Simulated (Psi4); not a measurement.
**H2 (hydrogen): B2PLYP/aug-cc-pVTZ (density fitting for correlation)**

Aim: the vertical electron affinity of H2 (hydrogen) at B2PLYP/aug-cc-pVTZ (density fitting for correlation), from 2 runs. 

Program for the calculation: Psi4 1.11.

9 further runs of the same task are left out: 7 that didn't finish, 2 set aside as unsound or not needed.

**Experimental background.**

H₂ is two protons held by a single σ bond made of one electron pair, and its light nuclei make zero-point motion and isotopic mass matter in almost every measured energy. Coulomb explosion imaging of a supersonic jet gives an equilibrium distance of 1.34 a.u., from a Morse fit to the measured potential [9]. This is unusually short against the accepted value of about 1.4 a.u. and is a poor test of a calculated bond length.

The strength of the bond has been measured very precisely in D₂. Laser spectroscopy of a supersonic beam gives an adiabatic ionization energy of 124745.39374 ± 0.00003 cm⁻¹ between rovibrational ground levels, and a thermochemical cycle then gives D₀ = 36748.36228 ± 0.00003 cm⁻¹ for the centroid of the N = 0 level [5]. The static well depth of D₂ is greater than D₀ by the zero-point energy, roughly 0.19 eV. The static adiabatic ionization energy lies above the measured one by roughly 0.09 eV, because the ion is more weakly bound and has less zero-point energy.

Rotation of H₂ appears in the Raman spectrum of para-enriched gas at about 3 bar and room temperature, with lines at 355 (J = 0→2), 586 (1→3), 812 (2→4) and 1032 cm⁻¹ (3→5) [6]. High in the ground-state well, the v = 11 levels of H₂ with J = 1, 3, 4 and 5 lie at 32937.7554 ± 0.0016, 33186.4791 ± 0.0016, 33380.1025 ± 0.0033 and 33615.5371 ± 0.0018 cm⁻¹ above v = 0, J = 0; they were extracted from two-photon EF–X transitions using known EF level energies [7]. They test the anharmonic part of the potential, not a harmonic frequency.

Electronic excitation weakens the bond. In VUV absorption of D₂, the B state has its v = 0 and v = 1 levels (J = 0) at 90633.47 and 91575.79 cm⁻¹ above the ground level, each ± 0.03 cm⁻¹ [4], a much smaller vibrational spacing than in the ground state. The C ¹Πᵤ⁻ level with v = 0, J = 1 lies at 99424.672 ± 0.006 cm⁻¹, an earlier laser value quoted in [4]. The Q(1) line of the D–X (0,0) band of D₂ is at 113162.66 ± 0.06 cm⁻¹ [8].

Electron energy loss shows broader envelopes. Fits averaged over beam energies of 14–25 keV put the main excitation peak at 12.67 ± 0.02 eV in H₂ and 12.80 ± 0.04 eV in D₂, for gas at about 30 K [2]. A fit with three excitation peaks at 18.6 keV, on gas with 96 % D₂, gives 11.793 ± 0.020, 12.730 ± 0.005 and 14.875 ± 0.011 eV [3]. The two D₂ values near 12.8 eV are not the same quantity: the first is the only excitation peak in its fit, the second is one of three.

The closed shell interacts only weakly with rare gases. At room temperature, the second virial coefficient of the deuteron shielding of dilute D₂, after subtraction of an estimated bulk susceptibility term, is −0.55 ± 0.20 in He, 0.27 ± 0.09 in Ne and −3.78 ± 0.62 ppm mL/mol in Ar [1]. The Ne value is a small difference of two large terms and is opposite in sign to the calculated −0.38 ppm mL/mol, so its sign is not secure.

Sources

[1] "Weak intermolecular interactions in gas-phase NMR" (2011, arXiv:1107.5261)
[2] "Electron scattering on hydrogen and deuterium molecules at 14-25 keV by the "Troitsk nu-mass" experiment" (2016, arXiv:1603.04243)
[3] "Precision measurement of the electron energy-loss function in tritium and deuterium gas for the KATRIN experiment" (2021, arXiv:2105.06930)
[4] "VUV Fourier-transform absorption study of the Lyman and Werner bands in D2" (2012, arXiv:1204.3024)
[5] "Improved Ionization and Dissociation Energies of the Deuterium Molecule" (2022, arXiv:2202.00532)
[6] "Reconversion of Parahydrogen Gas in Surfactant-Coated Glass NMR Tubes" (2023, doi:10.3390/molecules28052329)
[7] "Precision measurements and test of molecular theory in highly excited vibrational states of H2 (v = 11)" (2016, doi:10.1007/s00340-016-6570-1)
[8] "VUV Spectroscopic Study of the D^1\Pi State of Molecular Deuterium" (2013, arXiv:1301.0415)
[9] "Determination of the He-He, Ne-Ne, Ar-Ar, and H$_{2}$ interaction potential by wave function imaging" (2018, arXiv:1802.02787)

This is context; the session makes no direct comparison.

**1. The molecule**

H2: 2 atoms, total charge 0, spin state singlet. As SMILES, `[H][H]`. The coordinates come from a PBE0-D4/def2-TZVP relaxation.

Bond lengths: H1–H2 0.746 Å.

**2. The energy at B2PLYP/aug-cc-pVTZ (density fitting for correlation)**

Contents of h2.inp:

```
memory 1600 mb

molecule mol {
  0 1
  H      0.319300    -0.099200     0.165500
  H     -0.319300     0.099200    -0.165500
  symmetry c1
  no_reorient
  no_com
}

set {
  basis aug-cc-pVTZ
  reference rks
  puream true
  e_convergence 1e-09
  d_convergence 1e-08
  scf_type pk
  dft_radial_points 99
  dft_spherical_points 590
  num_frozen_docc 0
}

e, wfn = energy("b2plyp", return_wfn=True)
```

Run with:

```console
psi4 h2.inp h2.out -n 1
```

h2.out:

```text
[...]
  Running in c1 symmetry.
[...]
  Nuclear repulsion =    0.709214241018519
[...]
  Multiplicity = 1
[...]
  Nalpha       = 1
  Nbeta        = 1
[...]
    Number of basis functions: 46
[...]
   @RKS iter   1:    -1.15897933235253   -2.67170e-01   8.60870e-04 ADIIS/DIIS
[...]
   @RKS iter   5:    -1.15978955595993   -1.64941e-11   2.67851e-09 DIIS
[...]
    Orbital Energies [Eh]
    ---------------------
    Doubly Occupied:
       1A     -0.499586
    Virtual:
       2A      0.033663     3A      0.034122     4A      0.139499
       5A      0.152891     6A      0.152891     7A      0.245766
       8A      0.260594     9A      0.260594    10A      0.357257
      11A      0.369595    12A      0.659469    13A      0.707619
      14A      0.707619    15A      0.812735    16A      0.812735
      17A      0.824283    18A      0.827001    19A      0.827001
      20A      0.967410    21A      0.973096    22A      0.973096
      23A      0.989221    24A      0.989221    25A      1.408750
[...]
  @RKS Final Energy:    -1.15978955595993
   => Energetics <=
    Nuclear Repulsion Energy =              0.7092142410185192
    One-Electron Energy =                  -2.4982361921478922
    Two-Electron Energy =                   0.9648066163266342
    DFT Exchange-Correlation Energy =      -0.3355742211571945
    Empirical Dispersion Energy =           0.0000000000000000
    VV10 Nonlocal Energy =                  0.0000000000000000
    Total Energy =                         -1.1597895559599332
[...]
 Multipole Moments:
 ------------------------------------------------------------------------------------
     Multipole            Electronic (a.u.)      Nuclear  (a.u.)        Total (a.u.)
 ------------------------------------------------------------------------------------
 L = 1.  Multiply by 2.5417464519 to convert [e a0] to [Debye]
 Dipole X            :          0.0000000            0.0000000            0.0000000
 Dipole Y            :          0.0000000            0.0000000            0.0000000
 Dipole Z            :         -0.0000000            0.0000000           -0.0000000
 Magnitude           :                                                    0.0000000
[...]
```

Wall time 1.4 s (1 thread of AMD EPYC 9R45 (Zen 5), shared host); peak memory 0.36 GiB.

**3. The doublet anion, same level**

Contents of calc.py:

```python
import psi4

psi4.set_memory(1600000000)
psi4.set_num_threads(1)
psi4.set_output_file('psi4.out', False)

molecule = psi4.geometry("""
-1 2
H      0.60338955    -0.18746083     0.31274967
H     -0.60338955     0.18746083    -0.31274967
units bohr
symmetry c1
no_reorient
no_com
""")

psi4.set_options({
    'reference': 'uks',
    'puream': True,
    'e_convergence': 1e-09,
    'd_convergence': 1e-08,
    'scf_type': 'pk',
    'dft_radial_points': 99,
    'dft_spherical_points': 590,
    'num_frozen_docc': 0,
    'maxiter': 100,
})

E, wfn = psi4.energy('b2plyp/aug-cc-pVTZ', return_wfn=True)
print(f'total energy {E:.8f} hartree = {E * 27.211386:.5f} eV')
```

Run with:

```console
python calc.py
```

psi4.out:

```text
[...]
  Running in c1 symmetry.
[...]
  Nuclear repulsion =    0.709214244738328
[...]
  Multiplicity = 2
[...]
  Nalpha       = 2
  Nbeta        = 1
[...]
    Number of basis functions: 46
[...]
   @UKS iter   1:    -1.07135307166670   -1.79544e-01   2.63535e-03 ADIIS/DIIS
[...]
   @UKS iter   9:    -1.11350013636979   -6.59606e-12   3.56313e-09 DIIS
[...]
   @S^2 Observed:                7.500790108E-01
[...]
    Orbital Energies [Eh]
    ---------------------
    Alpha Occupied:
       1A     -0.341192     2A      0.069565
    Alpha Virtual:
       3A      0.133871     4A      0.267972     5A      0.303281
       6A      0.303281     7A      0.379716     8A      0.391486
       9A      0.391486    10A      0.500849    11A      0.502443
      12A      0.811788    13A      0.862942    14A      0.862943
      15A      0.960039    16A      0.960039    17A      0.974645
      18A      0.982651    19A      0.982651    20A      1.117681
      21A      1.129513    22A      1.129513    23A      1.145848
      24A      1.145848    25A      1.564258    26A      1.978597
[...]
  @UKS Final Energy:    -1.11350013636979
   => Energetics <=
    Nuclear Repulsion Energy =              0.7092142447383281
    One-Electron Energy =                  -2.7657336708826197
    Two-Electron Energy =                   1.3176349629485578
    DFT Exchange-Correlation Energy =      -0.3746156731740583
    Empirical Dispersion Energy =           0.0000000000000000
    VV10 Nonlocal Energy =                  0.0000000000000000
    Total Energy =                         -1.1135001363697921
[...]
 Multipole Moments:
 ------------------------------------------------------------------------------------
     Multipole            Electronic (a.u.)      Nuclear  (a.u.)        Total (a.u.)
 ------------------------------------------------------------------------------------
 L = 1.  Multiply by 2.5417464519 to convert [e a0] to [Debye]
 Dipole X            :          0.0000000            0.0000000            0.0000000
 Dipole Y            :         -0.0000000            0.0000000           -0.0000000
 Dipole Z            :          0.0000000            0.0000000            0.0000000
 Magnitude           :                                                    0.0000000
[...]
```

The script printed:

```text
total energy -1.12445895 hartree = -30.59809 eV
```

Wall time 2.4 s (1 thread of AMD EPYC 9R45 (Zen 5), shared host); peak memory 0.36 GiB.

**4. Summary of results**

At B2PLYP/aug-cc-pVTZ (density fitting for correlation):

| quantity | value |
| --- | --- |
| singlet H2: total energy | -1.17005 Eh |
| singlet H2: HOMO energy (SCF part's orbitals) | -13.59 eV |
| singlet H2: LUMO energy (SCF part's orbitals) | 0.92 eV |
| singlet H2: HOMO–LUMO gap (SCF part's orbitals) | 14.51 eV |
| doublet anion: total energy | -1.12446 Eh |
| doublet anion: HOMO energy (SCF part's orbitals) (highest over α and β) | 1.89 eV |
| doublet anion: LUMO energy (SCF part's orbitals) (lowest over α and β) | 3.64 eV |
| doublet anion: ⟨S²⟩ | 0.750 |
| vertical electron affinity (to the doublet anion) | -1.241 eV |

**Reading.** The anion lies 1.24 eV (29 kcal/mol) above the neutral: the electron isn't bound at this level, and such a value depends on the basis. The HOMO (doublet anion) lies at positive energy, 1.89 eV; only total energies tell whether the electron is bound.
